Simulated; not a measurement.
# The indium atom (doublet): density functionals in def2-SVPD, part 2 of 2

The steps go on from the part before.

## (11) r2SCAN0 (unrestricted)

The input, in.yaml:

```yaml
crystal:
  periodic: [false, false, false]
  atoms:
    - {symbol: In, position_ang: [0.000000, 0.000000, 0.000000]}
basis:
  gaussian: {orbitals: def2-SVPD}
magnetization: {spin_polarized: true, initial_magnetization: 1}
hamiltonian: {xc: {name: r2SCAN0}}
```

The run is started by

```
$ dft run in.yaml --threads 1 --pin off --events-out ev --progress --plain --max-ram 7833MiB
```

What it wrote, cut to the lines that bear on the results:

```text
Functional definition: r2SCAN0
  name "r2SCAN0"
  cite "Bursch, Neugebauer, Ehlert & Grimme, J. Chem. Phys. 156, 134105 (2022) doi:10.1063/5.0086040"
  cite "Furness, Kaplan, Ning, Perdew & Sun, J. Phys. Chem. Lett. 11, 8208 (2020) doi:10.1021/acs.jpclett.0c02405"
  cite "Furness, Kaplan, Ning, Perdew & Sun, J. Phys. Chem. Lett. 11, 9248 (2020) doi:10.1021/acs.jpclett.0c03077"
  parent r2scan
[...]
184 factors; integrals over basis functions are off by at most 7.7e-5 eV
[...]
mean field -5174.09824845 eV, -190.1446035007 hartree, gradient 4.2e-5 eV, S^2 0.755847; 0 other end points of the search recorded, 0 dependent functions left out
reference -5174.09825800 eV, -190.1446038519 hartree; 11, 10 occupied and 21, 22 virtual orbitals, 184 factors
Total energy: -5174.09825800 eV, -190.1446038519 hartree
```

Run time: 1.3 s. Hardware: 1 thread of Intel Xeon, shared host.

From the report: ⟨S²⟩ of the determinant 0.756 (pure doublet: 0.75).

## (12) BHLYP (unrestricted)

Edit in.yaml of step 11 so:

```diff
@@ -7,2 +7,2 @@
 magnetization: {spin_polarized: true, initial_magnetization: 1}
-hamiltonian: {xc: {name: r2SCAN0}}
+hamiltonian: {xc: {name: BHLYP}}
```

The command is unchanged.

What it wrote:

```text
Functional definition: BHLYP
  name "BHLYP"
  cite "Becke, J. Chem. Phys. 98, 1372 (1993) doi:10.1063/1.464304"
  cite "Becke, Phys. Rev. A 38, 3098 (1988) doi:10.1103/PhysRevA.38.3098"
  cite "Lee, Yang & Parr, Phys. Rev. B 37, 785 (1988) doi:10.1103/PhysRevB.37.785"
  parameter a = 0.5
  exchange = (1 - a)*b88_x + a*exact_x
  correlation = lyp_c
184 factors; integrals over basis functions are off by at most 7.7e-5 eV
mean field evaluation 1: about -5171.1062 eV, gradient 1.6e0 eV
mean field evaluation 2: about -5171.1443 eV, gradient 3.8e-1 eV
mean field evaluation 4: about -5171.1440 eV, gradient 3.8e-1 eV
mean field evaluation 8: about -5171.1467 eV, gradient 1.6e-3 eV
mean field -5171.14672407 eV, -190.0361369804 hartree, gradient 1.0e-5 eV, S^2 0.753580; 0 other end points of the search recorded, 0 dependent functions left out
reference -5171.14682257 eV, -190.0361406001 hartree; 11, 10 occupied and 21, 22 virtual orbitals, 184 factors
Total energy: -5171.14682257 eV, -190.0361406001 hartree
```

Run time: 0.58 s. Hardware: 1 thread of Intel Xeon, shared host.

From the report: ⟨S²⟩ of the determinant 0.754 (pure doublet: 0.75).

## (13) CAM-B3LYP (unrestricted)

Edit in.yaml of step 12 so:

```diff
@@ -7,2 +7,2 @@
 magnetization: {spin_polarized: true, initial_magnetization: 1}
-hamiltonian: {xc: {name: BHLYP}}
+hamiltonian: {xc: {name: CAM-B3LYP}}
```

Same command.

What it wrote, cut to the lines that bear on the results:

```text
Functional definition: CAM-B3LYP
  name "CAM-B3LYP"
  cite "Yanai, Tew & Handy, Chem. Phys. Lett. 393, 51 (2004) doi:10.1016/j.cplett.2004.06.011"
  cite "Iikura, Tsuneda, Yanai & Hirao, J. Chem. Phys. 115, 3540 (2001) doi:10.1063/1.1383587"
  cite "Becke, Phys. Rev. A 38, 3098 (1988) doi:10.1103/PhysRevA.38.3098"
  cite "Lee, Yang & Parr, Phys. Rev. B 37, 785 (1988) doi:10.1103/PhysRevB.37.785"
  cite "Vosko, Wilk & Nusair, Can. J. Phys. 58, 1200 (1980) doi:10.1139/p80-159"
[...]
  # Exact exchange under (alpha + beta erf(omega r))/r, Becke's under what is left of 1/r.
[...]
184 factors; integrals over basis functions are off by at most 7.7e-5 eV
91 factors; integrals over basis functions are off by at most 5.9e-4 eV
[...]
mean field -5172.55538482 eV, -190.0879043081 hartree, gradient 1.6e-5 eV, S^2 0.753156; 0 other end points of the search recorded, 0 dependent functions left out
reference -5172.55545551 eV, -190.0879069060 hartree; 11, 10 occupied and 21, 22 virtual orbitals, 184 factors
Total energy: -5172.55545551 eV, -190.0879069060 hartree
```

Run time: 0.67 s. Hardware: 1 thread of Intel Xeon, shared host.

From the report: ⟨S²⟩ of the determinant 0.753 (pure doublet: 0.75).

## (14) wB97X-V (unrestricted)

Edit in.yaml of step 13 so:

```diff
@@ -7,2 +7,2 @@
 magnetization: {spin_polarized: true, initial_magnetization: 1}
-hamiltonian: {xc: {name: CAM-B3LYP}}
+hamiltonian: {xc: {name: wB97X-V}}
```

The command is unchanged.

What it wrote, cut to the lines that bear on the results:

```text
Functional definition: wB97X-V
  name "wB97X-V"
  cite "Mardirossian & Head-Gordon, Phys. Chem. Chem. Phys. 16, 9904 (2014) doi:10.1039/C3CP54374A"
  cite "Becke, J. Chem. Phys. 107, 8554 (1997) doi:10.1063/1.475007"
  cite "Vydrov & Van Voorhis, J. Chem. Phys. 133, 244103 (2010) doi:10.1063/1.3521275"
[...]
      + integral(e_c_pw_opposite_spin*poly(b97_u_opposite, cos0, cos1)) + vv10(b, c)
184 factors; integrals over basis functions are off by at most 7.7e-5 eV
82 factors; integrals over basis functions are off by at most 2.7e-4 eV
[...]
mean field -5172.35613607 eV, -190.0805820516 hartree, gradient 6.4e-5 eV, S^2 0.753841; 0 other end points of the search recorded, 0 dependent functions left out
reference -5172.35613675 eV, -190.0805820766 hartree; 11, 10 occupied and 21, 22 virtual orbitals, 184 factors
Total energy: -5172.35613675 eV, -190.0805820766 hartree
```

Wall time 2.1 s (1 thread of Intel Xeon, shared host).

From the report: ⟨S²⟩ of the determinant 0.754 (pure doublet: 0.75).

## (15) wB97M-V (unrestricted)

Edit in.yaml of step 14 so:

```diff
@@ -7,2 +7,3 @@
 magnetization: {spin_polarized: true, initial_magnetization: 1}
-hamiltonian: {xc: {name: wB97X-V}}
+hamiltonian: {xc: {name: wB97M-V}}
+output: {orbitals: {seedname: orbitals}}
```

Launched as before.

What it wrote, cut to the lines that bear on the results:

```text
Functional definition: wB97M-V
  name "wB97M-V"
  cite "Mardirossian & Head-Gordon, J. Chem. Phys. 144, 214110 (2016) doi:10.1063/1.4952647"
  cite "Becke, J. Chem. Phys. 107, 8554 (1997) doi:10.1063/1.475007"
  cite "Vydrov & Van Voorhis, J. Chem. Phys. 133, 244103 (2010) doi:10.1063/1.3521275"
  # Of w^i u^j: cxij and so on, Table III.
[...]
  gx(w, u) = 1 - cx + cx01*u + cx10*w
  gss(w, u) = css00 + css04*u^4 + css10*w + css20*w^2 + css43*w^4*u^3
  gos(w, u) = cos00 + cos10*w + (cos20 + cos21*u)*w^2 + (cos60 + cos61*u)*w^6
[...]
      + integral(e_c_pw_mod_opposite_spin*gos(b97_w_opposite, b97_u_opposite)) + vv10(b, c)
184 factors; integrals over basis functions are off by at most 7.7e-5 eV
82 factors; integrals over basis functions are off by at most 2.7e-4 eV
[...]
mean field -5171.69268058 eV, -190.0562005122 hartree, gradient 2.0e-5 eV, S^2 0.753129; 1 other end points of the search recorded, 0 dependent functions left out
reference -5171.69270790 eV, -190.0562015161 hartree; 11, 10 occupied and 21, 22 virtual orbitals, 184 factors
Total energy: -5171.69270790 eV, -190.0562015161 hartree
```

It took 2.7 s on 1 thread of Intel Xeon, shared host.

From the report: ⟨S²⟩ of the determinant 0.753 (pure doublet: 0.75).

## (16) HSE06 (unrestricted)

Edit in.yaml of step 15 so:

```diff
@@ -7,3 +7,2 @@
 magnetization: {spin_polarized: true, initial_magnetization: 1}
-hamiltonian: {xc: {name: wB97M-V}}
-output: {orbitals: {seedname: orbitals}}
+hamiltonian: {xc: {name: HSE06}}
```

The command is unchanged.

What it wrote, cut to the lines that bear on the results:

```text
Functional definition: HSE06
  name "HSE06"
  cite "Heyd, Scuseria & Ernzerhof, J. Chem. Phys. 118, 8207 (2003) doi:10.1063/1.1564060"
  cite "Krukau, Vydrov, Izmaylov & Scuseria, J. Chem. Phys. 125, 224106 (2006) doi:10.1063/1.2404663"
  cite "Heyd & Scuseria, J. Chem. Phys. 120, 7274 (2004) doi:10.1063/1.1668634"
  cite "Ernzerhof & Perdew, J. Chem. Phys. 109, 3313 (1998) doi:10.1063/1.476928"
  cite "Perdew, Burke & Ernzerhof, Phys. Rev. Lett. 77, 3865 (1996) doi:10.1103/PhysRevLett.77.3865"
  parent pbe
[...]
  # The whole range is PBE's own exchange, as in plane waves. The composition of these papers is wPBEh.
[...]
184 factors; integrals over basis functions are off by at most 7.7e-5 eV
32 factors; integrals over basis functions are off by at most 1.6e-4 eV
[...]
mean field -5173.11750100 eV, -190.1085616969 hartree, gradient 7.0e-5 eV, S^2 0.753125; 2 other end points of the search recorded, 0 dependent functions left out
reference -5173.11752706 eV, -190.1085626545 hartree; 11, 10 occupied and 21, 22 virtual orbitals, 184 factors
Total energy: -5173.11752706 eV, -190.1085626545 hartree
```

Wall time 1.3 s (1 thread of Intel Xeon, shared host).

From the report: ⟨S²⟩ of the determinant 0.753 (pure doublet: 0.75).

## (17) B2PLYP (unrestricted)

Edit in.yaml of step 16 so:

```diff
@@ -7,2 +7,3 @@
 magnetization: {spin_polarized: true, initial_magnetization: 1}
-hamiltonian: {xc: {name: HSE06}}
+hamiltonian: {xc: {name: B2PLYP}}
+correlation: {electrons: outside_noble_gas}
```

Launched as before.

What it wrote, cut to the lines that bear on the results:

```text
Functional definition: B2PLYP
  name "B2PLYP"
  cite "Grimme, J. Chem. Phys. 124, 034108 (2006) doi:10.1063/1.2148954"
  cite "Becke, Phys. Rev. A 38, 3098 (1988) doi:10.1103/PhysRevA.38.3098"
  cite "Lee, Yang & Parr, Phys. Rev. B 37, 785 (1988) doi:10.1103/PhysRevB.37.785"
[...]
184 factors; integrals over basis functions are off by at most 7.7e-5 eV
[...]
mean field -5165.23451062 eV, -189.8188671437 hartree, gradient 3.0e-6 eV, S^2 0.754628; 0 other end points of the search recorded, 0 dependent functions left out
9 core orbitals not correlated: weight in the atoms' cores, before any rotation towards them, 1.000 or more for the frozen orbitals, at most 0.000 for the correlated occupied ones
reference -5165.23460291 eV, -189.8188705352 hartree; 2, 1 occupied and 21, 22 virtual orbitals, 184 factors
second order -0.92301250 eV of doubles, -0.00000000 eV of singles
Total energy: -5165.48381629 eV, -189.8280289578 hartree
```

Run time: 0.61 s. Hardware: 1 thread of Intel Xeon, shared host.

From the report: ⟨S²⟩ of the determinant 0.755 (pure doublet: 0.75).

## (18) PBE-QIDH (unrestricted)

Edit in.yaml of step 17 so:

```diff
@@ -7,3 +7,3 @@
 magnetization: {spin_polarized: true, initial_magnetization: 1}
-hamiltonian: {xc: {name: B2PLYP}}
+hamiltonian: {xc: {name: PBE-QIDH}}
 correlation: {electrons: outside_noble_gas}
```

The command is unchanged.

What it wrote, cut to the lines that bear on the results:

```text
Functional definition: PBE-QIDH
  name "PBE-QIDH"
  cite "Brémond, Sancho-García, Pérez-Jiménez & Adamo, J. Chem. Phys. 141, 031101 (2014) doi:10.1063/1.4890314"
  cite "Perdew, Burke & Ernzerhof, Phys. Rev. Lett. 77, 3865 (1996) doi:10.1103/PhysRevLett.77.3865"
[...]
184 factors; integrals over basis functions are off by at most 7.7e-5 eV
[...]
mean field -5164.92362415 eV, -189.8074422766 hartree, gradient 8.9e-6 eV, S^2 0.757300; 0 other end points of the search recorded, 0 dependent functions left out
9 core orbitals not correlated: weight in the atoms' cores, before any rotation towards them, 1.000 or more for the frozen orbitals, at most 0.000 for the correlated occupied ones
reference -5164.92363221 eV, -189.8074425727 hartree; 2, 1 occupied and 21, 22 virtual orbitals, 184 factors
second order -0.83113268 eV of doubles, -0.00000000 eV of singles
Total energy: -5165.20067643 eV, -189.8176237602 hartree
```

It took 0.64 s on 1 thread of Intel Xeon, shared host.

From the report: ⟨S²⟩ of the determinant 0.757 (pure doublet: 0.75).

## (19) RPA-PBE

The input, in.yaml:

```yaml
crystal:
  periodic: [false, false, false]
  atoms:
    - {symbol: In, position_ang: [0.000000, 0.000000, 0.000000]}
basis:
  gaussian: {orbitals: def2-SVPD}
magnetization: {spin_polarized: true, initial_magnetization: 1}
hamiltonian: {xc: {name: PBE}}
correlation: {method: rpa, electrons: outside_noble_gas}
```

Launched as before.

What it wrote, cut to the lines that bear on the results:

```text
Functional definition: PBE
  name "PBE"
  cite "Perdew, Burke & Ernzerhof, Phys. Rev. Lett. 77, 3865 (1996) doi:10.1103/PhysRevLett.77.3865"
  parent pbe
[...]
184 factors; integrals over basis functions are off by at most 7.7e-5 eV
[...]
mean field -5173.21494709 eV, -190.1121427747 hartree, gradient 3.9e-6 eV, S^2 0.751811; 5 other end points of the search recorded, 0 dependent functions left out
9 core orbitals not correlated: weight in the atoms' cores, before any rotation towards them, 0.999 or more for the frozen orbitals, at most 0.001 for the correlated occupied ones
reference -5148.25540803 eV, -189.1948966323 hartree; 2, 1 occupied and 21, 22 virtual orbitals, 184 factors
Total energy: -5150.23048393 eV, -189.2674793327 hartree
```

Run time: 1.4 s. Hardware: 1 thread of Intel Xeon, shared host.

From the report: ⟨S²⟩ of the determinant 0.752 (pure doublet: 0.75).

## (20) Side by side

```
functional  energy (eV)   ⟨S²⟩    time
     SPW92   -5164.2642  0.751  0.94 s
       PBE   -5173.2150  0.752  0.76 s
      BLYP   -5172.2114  0.751  0.79 s
    revPBE   -5174.6652  0.752  0.76 s
    r2SCAN   -5174.9746  0.755     4 s
    B97M-V   -5173.0707  0.751   2.6 s
      PBE0   -5173.1481  0.753  0.82 s
     B3LYP   -5175.1122  0.752  0.91 s
   r2SCANh   -5174.6212  0.755   4.4 s
   r2SCAN0   -5174.0983  0.756   1.3 s
     BHLYP   -5171.1468  0.754  0.58 s
 CAM-B3LYP   -5172.5555  0.753  0.67 s
   wB97X-V   -5172.3561  0.754   2.1 s
   wB97M-V   -5171.6927  0.753   2.7 s
     HSE06   -5173.1175  0.753   1.3 s
    B2PLYP   -5165.4838  0.755  0.61 s
  PBE-QIDH   -5165.2007  0.757  0.64 s
   RPA-PBE   -5150.2305  0.752   1.4 s
```

Orbital levels of the runs that wrote orbitals: PBE HOMO -2.77, LUMO -2.58 eV; PBE0 HOMO -3.56, LUMO -1.88 eV; wB97M-V HOMO -5.24, LUMO -0.16 eV.

## (21) What came out

What follows sums up all 2 parts.

```
                quantity                        value
spread of total energies                      24.9 eV
       quickest, slowest  BHLYP 0.58 s, r2SCANh 4.4 s
```

In words: Total energies of different functionals can't be ranked; only differences within one functional count. These atomic energies are the zero for atomisation energies at the same level.
